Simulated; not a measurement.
**CaF2: response to strain**

Aim: deform CaF2 (equal xx and yy strain of -3 %) and compute stress, forces and field gradients with LAPW, PAW and all-electron datasets made for the crystal.

Program: an electronic-structure code. Level of theory: DFT PBEsol, scalar-relativistic. These are calculated values, not measurements.

## 1. The system as given

The structure is cubic, space group Fm-3m (No. 225). Conventional cell: a = 5.463 Å, b = 5.463 Å, c = 5.463 Å, α = 90.00°, β = 90.00°, γ = 90.00°. Ca (site symmetry m-3m) is surrounded by 8 F at 2.37 Å. F (site symmetry -43m) is surrounded by 4 Ca at 2.37 Å.

As a file:

```cif
data_structure
_symmetry_space_group_name_H-M 'Fm-3m'
_symmetry_Int_Tables_number 225
_cell_length_a 5.4625
_cell_length_b 5.4625
_cell_length_c 5.4625
_cell_angle_alpha 90.000
_cell_angle_beta 90.000
_cell_angle_gamma 90.000
_cell_volume 163.00
loop_
_atom_site_label
_atom_site_type_symbol
_atom_site_symmetry_multiplicity
_atom_site_Wyckoff_symbol
_atom_site_fract_x
_atom_site_fract_y
_atom_site_fract_z
_atom_site_occupancy
Ca1 Ca 4 a 0.00000 0.00000 0.00000 1
F1 F 8 c 0.25000 0.75000 0.75000 1
```

The file gives the conventional cell by its symmetry; the runs use the cell typed in the input.

Atoms are numbered in the order of the input: Ca1, F2, F3.

## 2. The deformed structure

Space group Fm-3m before, I4/mmm after.

## 3. LAPW, all electrons

input.yaml

```yaml
crystal:
  lattice:
    - [0.0, 2.6493125, 2.73125]
    - [2.6493125, 0.0, 2.73125]
    - [2.6493125, 2.6493125, 0.0]
  atoms:
    - { symbol: Ca, position: [0.0, 0.0, 0.0] }
    - { symbol: F, position: [0.25, 0.25, 0.25] }
    - { symbol: F, position: [0.75, 0.75, 0.75] }
kpoints:
  mp_grid: { grid: [8, 8, 8] }
  band_path:
    path:
      - [0.0, 0.0, 0.0]
      - [0.0, 0.5, 0.5]
      - [0.25, 0.75, 0.5]
      - [0.0, 0.5, 0.0]
      - [0.0, 0.0, 0.0]
      - [0.5, 0.5, 0.0]
      - [0.3676125, 0.6323875, 0.0]
      - [-0.3676125, 0.3676125, 0.0]
      - [0.0, 0.0, 0.0]
    npoints: 5
scf:
  occupations: { method: fermi_dirac, width: 0.02 }
hamiltonian:
  xc: pbesol
  pseudopotentials: { kind: all_electron, lapw: { basis_error: 0.001 } }
output:
  forces: true
  stress: true
  eigenvalues: true
```

Command:

```
dft run input.yaml --threads 1 --pin off --max-ram 6144MiB --backend cpu --events-out ev --progress --plain --runs-dir out
```

Output, shortened:

```text
LAPW: plane waves up to 8.422 Å⁻¹, error target 1.0e-3 eV per atom; small_component_spin mean_spin; F in spheres of 1.133 Å, 7 of its electrons in bands, Dirac shells []; Ca in spheres of 1.185 Å, 18 of its electrons in bands, Dirac shells []
[...]
Pseudopotentials: kind: all_electron
Pseudopotential: Ca, LAPW, valence charge 18, Koelling and Harmon's equation, gaussian nucleus
Pseudopotential: F, LAPW, valence charge 7, Koelling and Harmon's equation, gaussian nucleus
Functional definition: PBEsol
[...]
Crystal: 3 atoms, lattice volume = 38.341 Å³
Basis set: ecut = 270.25347576852386 eV, 371 PW (Γ), exchange–correlation at level 2
Bands: 20, of which v1, the nominal top of the filled ones, is band 16 counted from 1 (15 counted from 0)
Symmetry: 16 space group operations
Space group: I4/mmm (ITA 139), of the structure as read, at distance tolerance 3.4e-5 Å
k-points: 59 of 512
[...]
SCF iter   1: F=—  HF=-23920.454552 eV  |F-HF|=—  |Δ(HF+E_count)|=         —  Δρ=4.82e-2  dr2=1.04e0  ethr=3.25e-3  ⟨swp⟩=2.0  Hψ=7684  notcnv=0
[...]
SCF iter   8: F=-23919.341932 eV  HF=-23919.341932 eV  |F-HF|=4.49e-9  |Δ(HF+E_count)|=   2.58e-7  Δρ=2.18e-6  dr2=2.51e-9  ethr=9.16e-10  ⟨swp⟩=2.0  Hψ=3599  notcnv=0
[...]
NSCF: frozen V_eff on 41 k-points
SCF converged after 8 iterations
Free energy (F): -23919.341932 eV
[...]
E sigma→0 (E₀):  -23919.341932 eV
Fermi energy:    7.913854 eV
[...]
--- Forces (eV/Å), atoms counted from 1 ---
  atom   1  Ca     0.00000000     0.00000000    -0.00000000
  atom   2  F     -0.00000000     0.00000000     0.00000000
  atom   3  F     -0.00000000     0.00000000     0.00000000
[...]
--- Stress (GPa, compression-positive) ---
        4.819798       0.000000       0.000000
        0.000000       4.819798       0.000000
        0.000000       0.000000       1.015649
  P = ⅓ Tr σ = 3.5517 GPa (35.517 kbar)
--- Band table (eV; the first three rows and the last of 59) ---
  k-point 0: bands = ["-397.7885", "-318.4854", "-318.4854", "-318.4829", "-31.3903", "-15.8185", "-14.9302", "-12.4129", "-12.4129", "-12.4074", "1.7877", "1.7877", "1.8671", "3.7398", "3.9591", "3.9591", "11.5894", "13.4072", "13.6084", "15.7692"]
[...]
```

Run time: 16 s. Hardware: 1 thread of Arm Neoverse V1, shared host; peak memory 0.35 GiB.

In short: pressure 3.55 GPa; gap 7.37 eV, indirect from X to Γ.

## 4. Frozen-core PAW

input.yaml

```yaml
crystal:
  lattice:
    - [0.0, 2.6493125, 2.73125]
    - [2.6493125, 0.0, 2.73125]
    - [2.6493125, 2.6493125, 0.0]
  atoms:
    - { symbol: Ca, position: [0.0, 0.0, 0.0] }
    - { symbol: F, position: [0.25, 0.25, 0.25] }
    - { symbol: F, position: [0.75, 0.75, 0.75] }
kpoints:
  mp_grid: { grid: [8, 8, 8] }
scf:
  occupations: { method: fermi_dirac, width: 0.02 }
hamiltonian:
  xc: pbesol
  pseudopotentials: { kind: paw }
output:
  forces: true
  stress: true
  eigenvalues: true
  efg: { contact_densities: true }
```

Command:

```
dft run input.yaml --threads 1 --pin off --max-ram 6144MiB --backend cpu --events-out ev --progress --plain --runs-dir out
```

Output, shortened:

```text
[...]
Pseudopotentials: kind: paw
Pseudopotential: Ca, paw, valence charge 10, recommended cutoff 420 eV (normal)
Pseudopotential: F, paw, valence charge 7, recommended cutoff 420 eV (normal)
Functional definition: PBEsol
[...]
Crystal: 3 atoms, lattice volume = 38.341 Å³
Basis set: ecut = 420 eV, 741 PW (Γ), exchange–correlation on 54×54×54 points (8 copies of the dense FFT grid, shifted against one another)
Bands: 16, of which v1, the nominal top of the filled ones, is band 12 counted from 1 (11 counted from 0)
Symmetry: 16 space group operations
Space group: I4/mmm (ITA 139), of the structure as read, at distance tolerance 3.4e-5 Å
k-points: 59 of 512
[...]
SCF iter   1: F=—  HF=-3400.877024 eV  |F-HF|=—  |Δ(HF+E_count)|=         —  Δρ=1.38e-2  dr2=4.51e-2  ethr=1.77e-3  ⟨swp⟩=7.0  Hψ=5971  notcnv=0
[...]
--- Stress (GPa, compression-positive) ---
        4.826693       0.000000       0.000000
        0.000000       4.826693       0.000000
        0.000000       0.000000       1.018518
  P = ⅓ Tr σ = 3.5573 GPa (35.573 kbar)
--- PAW observables at the nuclei: V_zz in 10²¹ V/m², potentials from the cell's mean, atoms counted from 1 ---
  atom   1  Ca V_zz =    -0.485720   η = 0.0000   by run symmetry: allowed
            electrostatic potential = -2214.885728 V   contact ρ = 41137.322195 e/Å³
  atom   2  F  V_zz =    +0.685939   η = 0.0000   by run symmetry: allowed
            electrostatic potential = -737.874278 V   contact ρ = 3108.663286 e/Å³
  atom   3  F  V_zz =    +0.685939   η = 0.0000   by run symmetry: allowed
            electrostatic potential = -737.874278 V   contact ρ = 3108.663286 e/Å³
--- Band table (eV; the first three rows and the last of 59) ---
  k-point 0: bands = ["-31.7199", "-16.1511", "-15.2633", "-12.7474", "-12.7474", "-12.7413", "1.4561", "1.4561", "1.5354", "3.4079", "3.6273", "3.6273", "11.2668", "13.0758", "13.2762", "15.4377"]
[...]
```

Wall time 3 s (1 thread of Arm Neoverse V1, shared host); peak memory 0.33 GiB.

In short: pressure 3.56 GPa; gap on the k mesh 7.38 eV; Vzz Ca1 -0.49 (η = 0.00), F2 0.69 (η = 0.00) (10²¹ V/m²).

## 5. Datasets made for this crystal

input.yaml, as its differences from that of step 4:

```diff
@@ -15,3 +15,3 @@
   xc: pbesol
-  pseudopotentials: { kind: paw }
+  pseudopotentials: { kind: all_electron, datasets: crystal }
 output:
```

Command:

```
dft run input.yaml --threads 1 --pin off --max-ram 6144MiB --backend cpu --events-out ev --progress --plain --runs-dir out
```

Output, shortened:

```text
[...]
Pseudopotentials: kind: all_electron
Pseudopotential: Ca, paw, valence charge 10, recommended cutoff 320 eV (normal), Koelling and Harmon's equation, gaussian nucleus
Pseudopotential: F, paw, valence charge 7, recommended cutoff 320 eV (normal), Koelling and Harmon's equation, gaussian nucleus
Functional definition: PBEsol
[...]
Crystal: 3 atoms, lattice volume = 38.341 Å³
Basis set: ecut = 320 eV, 531 PW (Γ), exchange–correlation on 48×48×48 points (8 copies of the dense FFT grid, shifted against one another)
Bands: 16, of which v1, the nominal top of the filled ones, is band 12 counted from 1 (11 counted from 0)
Symmetry: 16 space group operations
Space group: I4/mmm (ITA 139), of the structure as read, at distance tolerance 3.4e-5 Å
k-points: 59 of 512
[...]
--- Stress (GPa, compression-positive) ---
        4.823388       0.000000       0.000000
        0.000000       4.823388       0.000000
        0.000000       0.000000       1.018518
  P = ⅓ Tr σ = 3.5551 GPa (35.551 kbar)
--- PAW observables at the nuclei: V_zz in 10²¹ V/m², potentials from the cell's mean, atoms counted from 1 ---
  atom   1  Ca V_zz =    -0.485296   η = 0.0000   by run symmetry: allowed
            electrostatic potential = -2213.506060 V   contact ρ = 41181.295603 e/Å³
  atom   2  F  V_zz =    +0.681563   η = 0.0000   by run symmetry: allowed
            electrostatic potential = -737.042844 V   contact ρ = 3109.647070 e/Å³
  atom   3  F  V_zz =    +0.681563   η = 0.0000   by run symmetry: allowed
            electrostatic potential = -737.042844 V   contact ρ = 3109.647070 e/Å³
--- Band table (eV; the first three rows and the last of 59) ---
  k-point 0: bands = ["-31.3905", "-15.8184", "-14.9301", "-12.4132", "-12.4132", "-12.4076", "1.7877", "1.7877", "1.8672", "3.7399", "3.9591", "3.9591", "11.5889", "13.4068"]
[...]
```

It took 6.6 s on 1 thread of Arm Neoverse V1, shared host; peak memory 0.41 GiB.

This run gives: pressure 3.56 GPa; gap on the k mesh 7.37 eV; Vzz Ca1 -0.49 (η = 0.00), F2 0.68 (η = 0.00) (10²¹ V/m²).

## 6. Stress and forces compared

Stress (GPa, compression positive):

```tsv
method	xx	yy	zz	yz	xz	xy
LAPW	4.82	4.82	1.02	0.00	0.00	0.00
PAW	4.83	4.83	1.02	0.00	0.00	0.00
crystal datasets	4.82	4.82	1.02	0.00	0.00	0.00
```

| method | pressure (GPa) | gap on the k mesh (eV) | Vzz Ca1 (10²¹ V/m²) | Vzz F2 (10²¹ V/m²) | SCF cycles, all passes |
| --- | --- | --- | --- | --- | --- |
| LAPW | 3.55 | 7.37 | – | – | 8 |
| PAW | 3.56 | 7.38 | -0.49 | 0.69 | 6 |
| crystal datasets | 3.56 | 7.37 | -0.49 | 0.68 | 7 |

## 7. What came out

| quantity | value |
| --- | --- |
| pressure | LAPW 3.55, PAW 3.56, crystal datasets 3.56 GPa |
| largest shear or deviatoric stress (LAPW) | 2.54 GPa |

The largest part of the stress beyond the pressure is 2.54 GPa in size, in the zz component; the atoms are carried along and not relaxed. No run of the undeformed cell stands beside it, so the pressure holds what the given cell had before the change. PAW: stress within 0.01 GPa of LAPW. Crystal datasets: stress within 0.01 GPa of LAPW.
